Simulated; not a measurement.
# BaTiO3: P on a O site, part 2 of 4

Aim: put P on a O site into a supercell of BaTiO3 (R3m host), relax it, and see where its spin, its levels and any extra charge sit.

DFT PBE, scalar-relativistic, plane waves, PAW.

**3. Relaxing the defect cell**

Atoms within 3.2 Å of the site are nudged at random by about 0.03 Å, and the nearest get small starting moments, so that symmetry and spin can break.

File input.yaml:

```yaml
crystal:
  lattice:
    - [5.654733, 3.264762, 4.636787]
    - [-5.654733, 3.264762, 4.636787]
    - [0.0, -6.529523, 4.636787]
  atoms:
    - { symbol: Ba, position: [0.0029202215, 2.33285e-05, 0.0012456185] }
    - { symbol: Ba, position: [0.0, 0.0, 0.5] }
    - { symbol: Ba, position: [0.0029962802, 0.4978732054, 0.0008529971], spin: 0.5 }
    - { symbol: Ba, position: [0.0, 0.5, 0.5] }
    - { symbol: Ba, position: [0.5047999401, 0.0042588868, 0.0022044583], spin: 0.5 }
    - { symbol: Ba, position: [0.5, 0.0, 0.5] }
    - { symbol: Ba, position: [0.4986590551, 0.4981000476, -0.0060633082], spin: 0.5 }
    - { symbol: Ba, position: [0.5, 0.5, 0.5] }
    - { symbol: Ti, position: [0.2423013137, 0.2478091095, 0.2396227491], spin: 0.5 }
    - { symbol: Ti, position: [0.2442761029, 0.2365698048, 0.7477747479], spin: 0.5 }
    - { symbol: Ti, position: [0.24225, 0.74225, 0.24225] }
    - { symbol: Ti, position: [0.24225, 0.74225, 0.74225] }
    - { symbol: Ti, position: [0.74225, 0.24225, 0.24225] }
    - { symbol: Ti, position: [0.74225, 0.24225, 0.74225] }
    - { symbol: Ti, position: [0.74225, 0.74225, 0.24225] }
    - { symbol: Ti, position: [0.74225, 0.74225, 0.74225] }
    - { symbol: P, position: [0.2524383327, 0.2560985845, 0.014490212], spin: 0.5 }
    - { symbol: O, position: [0.2543, 0.2543, 0.50875] }
    - { symbol: O, position: [0.2543, 0.7543, 0.00875] }
    - { symbol: O, position: [0.2543, 0.7543, 0.50875] }
    - { symbol: O, position: [0.7543, 0.2543, 0.00875] }
    - { symbol: O, position: [0.7543, 0.2543, 0.50875] }
    - { symbol: O, position: [0.7543, 0.7543, 0.00875] }
    - { symbol: O, position: [0.7543, 0.7543, 0.50875] }
    - { symbol: O, position: [0.0117595433, 0.2506606671, 0.2560398439], spin: 0.5 }
    - { symbol: O, position: [0.004933138, 0.2574612699, 0.7530646831], spin: 0.5 }
    - { symbol: O, position: [0.00875, 0.7543, 0.2543] }
    - { symbol: O, position: [0.00875, 0.7543, 0.7543] }
    - { symbol: O, position: [0.5134197897, 0.2564336168, 0.2516695858], spin: 0.5 }
    - { symbol: O, position: [0.5024430351, 0.2515496076, 0.7527951935] }
    - { symbol: O, position: [0.50875, 0.7543, 0.2543] }
    - { symbol: O, position: [0.50875, 0.7543, 0.7543] }
    - { symbol: O, position: [0.2558693727, 0.0122446984, 0.2532942886], spin: 0.5 }
    - { symbol: O, position: [0.2526403018, 0.0113142619, 0.7474894275], spin: 0.5 }
    - { symbol: O, position: [0.2561936044, 0.508403551, 0.2543041214], spin: 0.5 }
    - { symbol: O, position: [0.2542263422, 0.5091586858, 0.754633056] }
    - { symbol: O, position: [0.7543, 0.00875, 0.2543] }
    - { symbol: O, position: [0.7543, 0.00875, 0.7543] }
    - { symbol: O, position: [0.7543, 0.50875, 0.2543] }
    - { symbol: O, position: [0.7543, 0.50875, 0.7543] }
magnetization:
  spin_polarized: true
basis:
  ecutwfc: 420
  fft_grid_basis: typed
kpoints:
  mp_grid: { grid: [3, 3, 3] }
hamiltonian:
  xc: pbe
  pseudopotentials: { kind: paw }
scf:
  occupations: { method: gaussian, width: 0.05 }
output:
  forces: true
  stress: false
  eigenvalues: false
  bader: false
  write_density: false
  volumetric_format: npy
  populations: true
relax:
  adjacent_minimum: "off"
  max_steps: 30
  f_tol: 0.05
```

Launch:

```bash
dft run input.yaml --threads 4 --pin off --max-ram 10240MiB --backend cpu --events-out ev --progress --plain --runs-dir out
```

The program printed:

```text
settings of this run that can trade accuracy for cost: output.eigenvalues: false. Do not mix this run's numbers with those of runs without the same settings; the input reference describes each key
Warning: RAYON_NUM_THREADS=4 ignored (pool sized by the plan → 4); use --threads N
Engine: dft, aarch64-unknown-linux-gnu
Pseudopotentials: kind: paw
Pseudopotential: Ba, paw, valence charge 10, recommended cutoff 420 eV (normal), Ba.paw
Pseudopotential: Ti, paw, valence charge 12, recommended cutoff 420 eV (normal), Ti.paw
Pseudopotential: P, paw, valence charge 5, recommended cutoff 420 eV (normal), P.paw
Pseudopotential: O, paw, valence charge 6, recommended cutoff 420 eV (normal), O.paw
Functional definition: PBE
  parameter kappa = 0.804
  parameter beta = 0.06672455060314922
  exchange = pbe_x(kappa = kappa, mu = beta*pi^2/3)
  correlation = pbe_c(beta = beta)
Crystal: 40 atoms, lattice volume = 513.608 Å³
Basis set: ecut = 420 eV, 9993 PW (Γ), exchange–correlation on 108×108×108 points (8 copies of the dense FFT grid, shifted against one another)
Bands: 203, of which v1, the nominal top of the filled ones, is band 160 counted from 1 (159 counted from 0)
Symmetry: 1 space group operations
Space group: P1 (ITA 1), of the structure as read, at distance tolerance 8.0e-5 Å
Magnetic group: BNS 1.1 (UNI 1), of the structure as read, at distance tolerance 8.0e-5 Å
k-points: 14 of 27 (time reversal used)
Non-local potential: Ba, projectors of the file, l = 0: 3, l = 1: 2, l = 2: 2, l = 3: 2
Non-local potential: Ti, projectors of the file, l = 0: 3, l = 1: 2, l = 2: 3, l = 3: 1
Non-local potential: P, projectors of the file, l = 0: 2, l = 1: 2, l = 2: 2
Non-local potential: O, projectors of the file, l = 0: 2, l = 1: 2, l = 2: 1
PAW form: soft (Blöchl's): semilocal exchange-correlation on the pseudo side does not see the compensation charge
PAW one-centre angular grid: Ba, 194 points (default); XC on 64 Gauss nodes
PAW one-centre angular grid: Ti, 590 points (default); XC on 64 Gauss nodes
PAW one-centre angular grid: P, 110 points (default); XC on 64 Gauss nodes
PAW one-centre angular grid: O, 110 points (default); XC on 64 Gauss nodes
Initial density: superposition of atomic densities (chi_scale 0.1, normalization cell, long waves kept (reshape's long-wave potential 0.16 eV rms))
Starting moments: Σ|m| = 6 μB on 12 of 40 sites
Initial wavefunctions: pseudopotential atomic-orbital guess
Functional: x = pbe(κ = 0.804, μ = 0.2195149727645171), c = pbe(β = 0.06672455060314922)
SCF iter   1: F=—  HF=-81443.624988 eV  |F-HF|=—  |Δ(HF+E_count)|=         —  Δρ=3.70e-2 (↑3.70e-2 ↓3.09e-2)  dr2=2.84e1  dr2_m=9.48e-1  M=1.000 μB ∫|m|=1.633 μB  β_m=0.30  ethr=3.10e-3  ⟨swp⟩=7.0  Hψ=23212  notcnv=0  defer=273
Mixer restart at iter 1: flushing history
preconditioner: auto → Kerker (q_TF=auto, 2.520 Å⁻¹)  [metal: Δε(μ)=0.011 eV  Ē_g=11.512 eV  σ=0.050 eV  W_gap=0.12  n_scr=146 (ndim 8)  ℏωp=25.3 eV  f_vac=0.000  D(μ)=10.08/eV (n_scr^D=56)]
spin=Collinear: Kerker preconditioning applied to the charge; magnetization (m = ρ↑ − ρ↓) channel mixes plain (no charge-response kernel on spin).
SCF iter   2: F=—  HF=-81446.657302 eV  |F-HF|=—  |Δ(HF+E_count)|=    3.03e0  Δρ=2.34e-2 (↑2.34e-2 ↓2.26e-2)  dr2=1.69e1  dr2_m=5.35e-1  M=1.000 μB ∫|m|=1.423 μB  β_m=0.61  ethr=3.10e-3  ⟨swp⟩=2.2  Hψ=7942  notcnv=0  defer=1036
SCF iter   3: F=—  HF=-81455.608761 eV  |F-HF|=—  |Δ(HF+E_count)|=    8.95e0  Δρ=9.88e-3 (↑7.17e-3 ↓9.88e-3)  dr2=4.64e0  dr2_m=5.65e-2  M=0.660 μB ∫|m|=0.818 μB  β_m=0.77  ethr=3.10e-3  ⟨swp⟩=3.0  Hψ=8813  notcnv=0  defer=1030
SCF iter   4: F=—  HF=-81455.325034 eV  |F-HF|=—  |Δ(HF+E_count)|=   2.84e-1  Δρ=8.05e-3 (↑8.05e-3 ↓8.03e-3)  dr2=1.53e0  dr2_m=2.61e-3  M=0.483 μB ∫|m|=0.549 μB  β_m=0.70  ethr=1.46e-3  ⟨swp⟩=3.0  Hψ=8711  notcnv=0  defer=1042
SCF iter   5: F=—  HF=-81455.235653 eV  |F-HF|=—  |Δ(HF+E_count)|=   8.94e-2  Δρ=4.05e-3 (↑4.05e-3 ↓3.85e-3)  dr2=5.47e-1  dr2_m=1.48e-3  M=0.453 μB ∫|m|=0.496 μB  β_m=0.69  ethr=4.80e-4  ⟨swp⟩=3.0  Hψ=9555  notcnv=0  defer=1042
SCF iter   6: F=—  HF=-81455.327563 eV  |F-HF|=—  |Δ(HF+E_count)|=   9.19e-2  Δρ=1.90e-3 (↑1.90e-3 ↓1.82e-3)  dr2=1.97e-1  dr2_m=2.98e-4  M=0.476 μB ∫|m|=0.505 μB  β_m=0.71  ethr=1.72e-4  ⟨swp⟩=2.0  Hψ=6993  notcnv=0  defer=1042
SCF iter   7: F=—  HF=-81455.320460 eV  |F-HF|=—  |Δ(HF+E_count)|=         —  Δρ=1.28e-3 (↑1.28e-3 ↓1.14e-3)  dr2=7.21e-2  dr2_m=1.52e-3  M=0.616 μB ∫|m|=0.633 μB  β_m=0.71  ethr=6.17e-5  ⟨swp⟩=2.1  Hψ=7989  notcnv=0  defer=1041
Mixer restart at iter 7: flushing history
SCF iter   8: F=—  HF=-81455.314905 eV  |F-HF|=—  |Δ(HF+E_count)|=   5.55e-3  Δρ=1.00e-3 (↑9.67e-4 ↓1.00e-3)  dr2=4.48e-2  dr2_m=1.86e-4  M=0.613 μB ∫|m|=0.634 μB  β_m=0.65  ethr=2.26e-5  ⟨swp⟩=2.1  Hψ=10061  notcnv=0  defer=1038
SCF iter   9: F=—  HF=-81455.315640 eV  |F-HF|=—  |Δ(HF+E_count)|=   7.36e-4  Δρ=6.58e-4 (↑6.58e-4 ↓5.67e-4)  dr2=2.60e-2  dr2_m=7.41e-4  M=0.686 μB ∫|m|=0.707 μB  β_m=0.44  ethr=1.41e-5  ⟨swp⟩=2.0  Hψ=9743  notcnv=0  defer=1038
SCF iter  10: F=—  HF=-81455.312867 eV  |F-HF|=—  |Δ(HF+E_count)|=   2.77e-3  Δρ=4.69e-4 (↑4.69e-4 ↓3.89e-4)  dr2=1.08e-2  dr2_m=5.05e-4  M=0.757 μB ∫|m|=0.782 μB  β_m=0.69  ethr=8.14e-6  ⟨swp⟩=1.8  Hψ=6516  notcnv=0  defer=1038
SCF iter  11: F=—  HF=-81455.310905 eV  |F-HF|=—  |Δ(HF+E_count)|=   1.96e-3  Δρ=2.44e-4 (↑2.21e-4 ↓2.44e-4)  dr2=1.17e-3  dr2_m=6.76e-5  M=0.868 μB ∫|m|=0.902 μB  β_m=0.65  ethr=3.40e-6  ⟨swp⟩=2.0  Hψ=8706  notcnv=0  defer=1038
SCF iter  12: F=—  HF=-81455.310825 eV  |F-HF|=—  |Δ(HF+E_count)|=   7.98e-5  Δρ=1.13e-4 (↑9.31e-5 ↓1.13e-4)  dr2=2.79e-4  dr2_m=2.26e-5  M=0.896 μB ∫|m|=0.934 μB  β_m=0.76  ethr=3.66e-7  ⟨swp⟩=2.0  Hψ=8695  notcnv=0  defer=1038
SCF iter  13: F=—  HF=-81455.310857 eV  |F-HF|=—  |Δ(HF+E_count)|=   3.20e-5  Δρ=7.26e-5 (↑5.63e-5 ↓7.26e-5)  dr2=1.14e-4  dr2_m=6.17e-6  M=0.897 μB ∫|m|=0.936 μB  β_m=0.82  ethr=8.75e-8  ⟨swp⟩=2.0  Hψ=8836  notcnv=0  defer=1038
SCF iter  14: F=—  HF=-81455.310847 eV  |F-HF|=—  |Δ(HF+E_count)|=         —  Δρ=4.60e-5 (↑4.48e-5 ↓4.60e-5)  dr2=4.89e-5  dr2_m=1.72e-6  M=0.899 μB ∫|m|=0.938 μB  β_m=0.82  ethr=3.56e-8  ⟨swp⟩=2.0  Hψ=9689  notcnv=0  defer=1038
Mixer restart at iter 14: flushing history
SCF iter  15: F=—  HF=-81455.310851 eV  |F-HF|=—  |Δ(HF+E_count)|=   4.06e-6  Δρ=4.76e-5 (↑4.36e-5 ↓4.76e-5)  dr2=4.41e-5  dr2_m=3.16e-7  M=0.898 μB ∫|m|=0.937 μB  β_m=0.66  ethr=1.53e-8  ⟨swp⟩=2.9  Hψ=21702  notcnv=0
SCF iter  16: F=—  HF=-81455.310844 eV  |F-HF|=—  |Δ(HF+E_count)|=   6.56e-6  Δρ=1.52e-5 (↑1.17e-5 ↓1.52e-5)  dr2=8.26e-6  dr2_m=2.55e-7  M=0.899 μB ∫|m|=0.938 μB  β_m=0.83  ethr=1.38e-8  ⟨swp⟩=3.1  Hψ=14698  notcnv=0
SCF iter  17: F=-81455.310840 eV  HF=-81455.310843 eV  |F-HF|=3.70e-6  |Δ(HF+E_count)|=   6.70e-7  Δρ=1.28e-5 (↑1.24e-5 ↓1.28e-5)  dr2=4.15e-6  dr2_m=9.79e-9  M=0.900 μB ∫|m|=0.939 μB  ethr=2.59e-9  ⟨swp⟩=3.0  Hψ=12598  notcnv=0
SCF 1 converged in 17 iterations: F = -81455.310840 eV  dr2 = 4.15e-6
relax step   1: F+E_penalty+E_count = -81455.31083974 eV  Δ(F+E_penalty+E_count) = +0.000e0 eV  max|allowed force component| = 1.329e1 eV/Å  Δτ_max = 0.0000 Å  (17 SCF iters, dr2 threshold 6.25e-5 eV, accepted)
[... 25 lines left out ...]
relax step   2: F+E_penalty+E_count = -81458.44526046 eV  Δ(F+E_penalty+E_count) = -3.134e0 eV  max|allowed force component| = 2.778e0 eV/Å  Δτ_max = 0.1960 Å  (15 SCF iters, dr2 threshold 1.00e-4 eV, accepted)
[... 31 lines left out ...]
relax step   4: F+E_penalty+E_count = -81459.07973163 eV  Δ(F+E_penalty+E_count) = -3.229e-1 eV  max|allowed force component| = 6.183e-1 eV/Å  Δτ_max = 0.0717 Å  (10 SCF iters, dr2 threshold 1.00e-4 eV, accepted)
[... 26 lines left out ...]
relax step   6: F+E_penalty+E_count = -81459.15551456 eV  Δ(F+E_penalty+E_count) = -6.617e-2 eV  max|allowed force component| = 1.878e-1 eV/Å  Δτ_max = 0.0739 Å  (9 SCF iters, dr2 threshold 1.42e-5 eV, accepted)
[... 27 lines left out ...]
relax step   8: F+E_penalty+E_count = -81459.17392935 eV  Δ(F+E_penalty+E_count) = -1.841e-2 eV  max|allowed force component| = 3.649e-2 eV/Å  Δτ_max = 0.0241 Å  (12 SCF iters, accepted)
SCF converged after 12 iterations
Magnetization: 1.0000 μB (160.0000 up, 159.0000 down)
Absolute magnetization: 1.1233 μB (∫|ρ↑−ρ↓|, with the PAW one-centre terms)
Spin contamination: 0.0052 ħ² per cell (⟨S²⟩ above its minimum at these occupations)
Per-site moments (μB) at R_I (Å): [(0.011063277109751019, 1.118476549916464), (0.0005790794831298632, 1.108303012866712), (0.011119323558500148, 1.1217824237523657), (0.000345336988659636, 1.1236580205423228), (0.013225694201932002, 1.1274269777993708), (0.0007252118075644939, 1.1402335220158564), (0.021296227920004327, 1.1287870326781195), (0.00033605295634784476, 1.0843920164841858), (-0.008923783921566094, 0.761429201919845), (-0.008883184322722662, 0.7605207158738729), (0.004714784394999262, 0.7600509229353292), (0.004213177511429474, 0.7599793968251347), (-0.001441800756840221, 0.7500955864397021), (-0.0013261241686863634, 0.7513800383589049), (0.000524626493674152, 0.7815313109034477), (-3.0130194720801306e-5, 0.781166160296221), (0.30188784450112294, 0.9182200264775159), (0.0022204802829778074, 0.7605207158738729), (0.01027383832940348, 0.7835221167668577), (0.012941594376690868, 0.7839731766842077), (-0.0001625600208796188, 0.7978533427901171), (0.0008616662549661475, 0.7782199861452209), (0.015736573085402505, 0.7935118176166246), (0.0004628185878193793, 0.7846010090265313), (-7.34201163176002e-5, 0.7647353028847271), (3.1133890241894073e-6, 0.7651487133066484), (-0.0002756557705566979, 0.7843892337496238), (-0.00025872611891462704, 0.7866464192484607), (0.0007514375314776501, 0.7500955864397021), (0.000686903521666033, 0.7513800383589049), (-8.671022580622402e-5, 0.7815313109034477), (5.4687089056743435e-6, 0.781166160296221), (0.05067385352807691, 0.763315245097873), (0.048814820857083684, 0.7630628233915786), (0.04207642849804737, 0.7600509229353292), (0.045204600365556874, 0.7599793968251347), (0.0001317922553704144, 0.7945169974110426), (0.00032092342590718596, 0.7955960661123195), (0.00025012050156128155, 0.782953849391957), (0.0007830503959556406, 0.7842709931641352)]
Free energy (F): -81459.173929 eV
Harris-Foulkes:  -81459.173929 eV  (|F-HF|=3.52e-8)
Internal energy: -81459.173851 eV  (E = F + TS)
E sigma→0 (E₀):  -81459.173890 eV
Entropy (-TS):   -0.000078 eV (-0.002 meV/atom)
Fermi energy:    11.947253 eV
--- Per-component energies (eV) ---
  E_band       = -1028.045787
  E_kinetic    = 7694.361275
  E_local      = -16831.852041  (includes V_loc(G=0)·N_el)
  E_nonlocal   = 1624.355780
  E_hartree    = 6643.629626
  E_xc         = -3928.677504
  E_vxc        = -4348.149821  (∫ρ·V_xc dr)
  E_paw        = -54375.408251  (= ΣΔE_a)
  E_vpaw       = -2454.072347  (= ΣTr[D̂ρ^β])
  E_aug_tail   = 0.056510  (compensation charges beyond the density's cutoff)
  E_ewald      = -22285.639246
  E_smearing   = -0.000078  (= −TS)
  E_closure    = -0.000000  (closes the sum)
  Σ components = -81459.173929   (vs F -81459.173929, Δ=0.00e0)
--- Forces (eV/Å), atoms counted from 1 ---
  atom   1  Ba     0.01297011    -0.00784208     0.00226415
  atom   2  Ba     0.00329742    -0.02209365    -0.01183863
  atom   3  Ba     0.00804338    -0.00770627     0.00904107
  atom   4  Ba     0.00531437     0.00575629     0.00206052
  atom   5  Ba     0.00230254    -0.01229869    -0.01349345
  atom   6  Ba    -0.00317041    -0.01589115    -0.00502723
  atom   7  Ba    -0.01517082     0.01037071     0.01542266
  atom   8  Ba    -0.01142050    -0.01142772    -0.01015178
  atom   9  Ti    -0.03110109    -0.02762214    -0.03020172
  atom  10  Ti    -0.02509572    -0.02505583    -0.03394326
  atom  11  Ti    -0.01278496     0.02301253     0.01571870
  atom  12  Ti    -0.00044919    -0.01691654     0.02512851
  atom  13  Ti    -0.01015971     0.01114595     0.00623414
  atom  14  Ti    -0.02506105    -0.02798835     0.03408467
  atom  15  Ti    -0.00211657     0.01953043    -0.00096048
  atom  16  Ti    -0.02120326    -0.01959564     0.02739577
  atom  17  P      0.01797695     0.01015440    -0.03121137
  atom  18  O      0.01464916    -0.00351980     0.01736110
  atom  19  O      0.01213964    -0.00608882    -0.01075698
  atom  20  O      0.00076919     0.01727573    -0.00955542
  atom  21  O     -0.00405009     0.01834884    -0.01999090
  atom  22  O     -0.00351255    -0.00458967    -0.01343101
  atom  23  O     -0.00020448     0.00161797    -0.00386667
  atom  24  O     -0.00136007     0.01378091    -0.00167700
  atom  25  O      0.01924981     0.01526506     0.01794751
  atom  26  O      0.01929746     0.01954170     0.02830252
  atom  27  O     -0.00249383    -0.00275512    -0.00278660
  atom  28  O      0.00199051     0.00172410    -0.00493139
  atom  29  O      0.00521696     0.01027571     0.00540906
  atom  30  O      0.03409259     0.02378425     0.03648671
  atom  31  O     -0.00792540    -0.00453479    -0.00499155
  atom  32  O      0.00460845     0.00775629     0.00362808
  atom  33  O      0.00147225    -0.00849881     0.01748576
  atom  34  O     -0.00345228     0.01908112    -0.01609594
  atom  35  O     -0.00842904    -0.00694232     0.02450832
  atom  36  O     -0.00250543     0.02177218    -0.02395400
  atom  37  O      0.00223646    -0.00219344    -0.00297172
  atom  38  O     -0.00368707    -0.00169440    -0.00694749
  atom  39  O      0.01364335    -0.01483251    -0.00426639
  atom  40  O      0.01617011    -0.00000927    -0.02541938
  max |Σ_I F_I| component: 9.72e-5 eV/Å
--- Relaxed structure (8 steps of the walk, 7 accepted, 0 SCFs on fresh bases) ---
  F+E_penalty+E_count = -81459.17392935 eV   max|allowed force component| = 3.649e-2 eV/Å
  atoms:
    - { symbol: Ba, position: [-0.007630183143054868, -0.0038723221623625653, -0.00033670542993881943] }
    - { symbol: Ba, position: [-0.00833671038273151, -0.009093731801218558, 0.5005801186451573] }
    - { symbol: Ba, position: [-0.011880043801574508, 0.5046075673684455, -0.000725907023344935] }
    - { symbol: Ba, position: [-0.0054506572310958346, 0.5033318096917401, 0.49985638897426676] }
    - { symbol: Ba, position: [0.5094096017627682, -0.007324794727641137, -0.0006722799016602443] }
    - { symbol: Ba, position: [0.5025111326039176, -0.004173529094320283, 0.4996448536655139] }
    - { symbol: Ba, position: [0.5166958475508052, 0.5113807417153008, -0.0006605071362597026] }
    - { symbol: Ba, position: [0.5036670927619573, 0.5027955361666681, 0.4990978502716554] }
    - { symbol: Ti, position: [0.23338035574968255, 0.23659114898931294, 0.27825643190052735] }
    - { symbol: Ti, position: [0.23439955651421784, 0.23700043278103206, 0.7273902535270353] }
    - { symbol: Ti, position: [0.24321477943672598, 0.739802752270643, 0.24267420927031524] }
    - { symbol: Ti, position: [0.24336938704744737, 0.7396180151960013, 0.7442943651930274] }
    - { symbol: Ti, position: [0.7414041510565765, 0.24303382359685088, 0.24823253453090063] }
    - { symbol: Ti, position: [0.7409581638812803, 0.2434077761408442, 0.7402541197012806] }
    - { symbol: Ti, position: [0.7447775164972432, 0.7463779430811992, 0.24666854423075701] }
    - { symbol: Ti, position: [0.7447900402108989, 0.746180807566731, 0.7431987755810441] }
    - { symbol: P, position: [0.2655378508615736, 0.2644695016124986, 0.0034157961991620744] }
    - { symbol: O, position: [0.26758701535465224, 0.27539401611301073, 0.5026467452984695] }
    - { symbol: O, position: [0.2552455643668363, 0.7593877539611936, 0.006521528321511039] }
    - { symbol: O, position: [0.2538749553160266, 0.7530205584100462, 0.5075213470411323] }
    - { symbol: O, position: [0.7570087222987906, 0.2536124704131504, 0.007376731533516201] }
    - { symbol: O, position: [0.7562487217448566, 0.2533036772985754, 0.5053125305468681] }
    - { symbol: O, position: [0.7551608069318096, 0.7552759681591501, 0.006798398174455378] }
    - { symbol: O, position: [0.7543306475136367, 0.754479349142905, 0.5059772955397757] }
    - { symbol: O, position: [0.0024392333775413166, 0.25165374913080407, 0.27184379727547964] }
    - { symbol: O, position: [0.0033650125470913728, 0.25202802421921294, 0.7360787589436679] }
    - { symbol: O, position: [0.006363217090288309, 0.754319847701038, 0.25281434123664936] }
    - { symbol: O, position: [0.005865135198135085, 0.7541950449960599, 0.7551329299589877] }
    - { symbol: O, position: [0.5151501167309871, 0.2521141820300976, 0.26606845566405346] }
    - { symbol: O, position: [0.5136587487803342, 0.25243210097145985, 0.7406496471601238] }
    - { symbol: O, position: [0.5083978406926588, 0.754646813170813, 0.2534465132427924] }
    - { symbol: O, position: [0.5086654283443586, 0.7545797068728034, 0.7540343183218059] }
    - { symbol: O, position: [0.25229776140462756, 0.006827923852087164, 0.2625120696388718] }
    - { symbol: O, position: [0.2529085245557168, 0.007333539084709628, 0.7450446379318967] }
    - { symbol: O, position: [0.2527517266736348, 0.5101121724042983, 0.2532760925232932] }
    - { symbol: O, position: [0.2533731068650392, 0.5099246730194025, 0.7538506415665638] }
    - { symbol: O, position: [0.755014119145651, 0.00292909372368938, 0.25422933100220685] }
    - { symbol: O, position: [0.7549126921811812, 0.003254426246505293, 0.7532873514788245] }
    - { symbol: O, position: [0.7551898388381102, 0.5096604617160476, 0.25398626620271697] }
    - { symbol: O, position: [0.7550495560713978, 0.5091402945712152, 0.7529891036968979] }
--- Löwdin populations: 40 sites ---
  site symbol       q [e]    m [muB]
     0     Ba      8.2259     0.0083
     1     Ba      8.2168     0.0004
     2     Ba      8.2223     0.0078
     3     Ba      8.2200     0.0003
     4     Ba      8.2213     0.0097
     5     Ba      8.2204     0.0005
     6     Ba      8.2129     0.0155
     7     Ba      8.2222     0.0003
     8     Ti     10.9818    -0.0146
     9     Ti     10.9750    -0.0150
    10     Ti     10.8126     0.0067
    11     Ti     10.8120     0.0055
    12     Ti     10.8182    -0.0023
    13     Ti     10.8215    -0.0022
    14     Ti     10.8189     0.0004
    15     Ti     10.8201    -0.0004
    16      P      5.6144     0.6878
    17      O      6.7771     0.0025
    18      O      6.8689     0.0117
    19      O      6.8756     0.0142
    20      O      6.9198    -0.0002
    21      O      6.8530     0.0010
    22      O      6.9064     0.0149
    23      O      6.8811     0.0005
    24      O      6.8481     0.0000
    25      O      6.8510     0.0001
    26      O      6.8801    -0.0003
    27      O      6.8837    -0.0003
    28      O      6.8281     0.0012
    29      O      6.8289     0.0011
    30      O      6.8813     0.0000
    31      O      6.8808     0.0001
    32      O      6.8352     0.0598
    33      O      6.8359     0.0576
    34      O      6.8183     0.0468
    35      O      6.8174     0.0503
    36      O      6.8888     0.0002
    37      O      6.8929     0.0003
    38      O      6.8901     0.0003
    39      O      6.8921     0.0008
  spilling = 0.009182 (of n_electrons = 319.000000)
settings of this run that can trade accuracy for cost: output.eigenvalues: false. Do not mix this run's numbers with those of runs without the same settings; the input reference describes each key
```

Wall time 29 min (4 threads of Arm Neoverse V1, shared host); peak memory 3.8 GiB.

| step | energy from step 1 (eV) | largest force component (eV/Å) |
| --- | --- | --- |
| 1 | 0.000 | 13.286 |
| 2 | -3.134 | 2.778 |
| 3 | -3.446 | 2.048 |
| 4 | -3.769 | 0.618 |
| 5 | -3.779 | 0.395 |
| 6 | -3.845 | 0.188 |
| 7 | -3.825 | 0.298 |
| 8 | -3.863 | 0.036 |

(Part 2 of 4 ends here.)
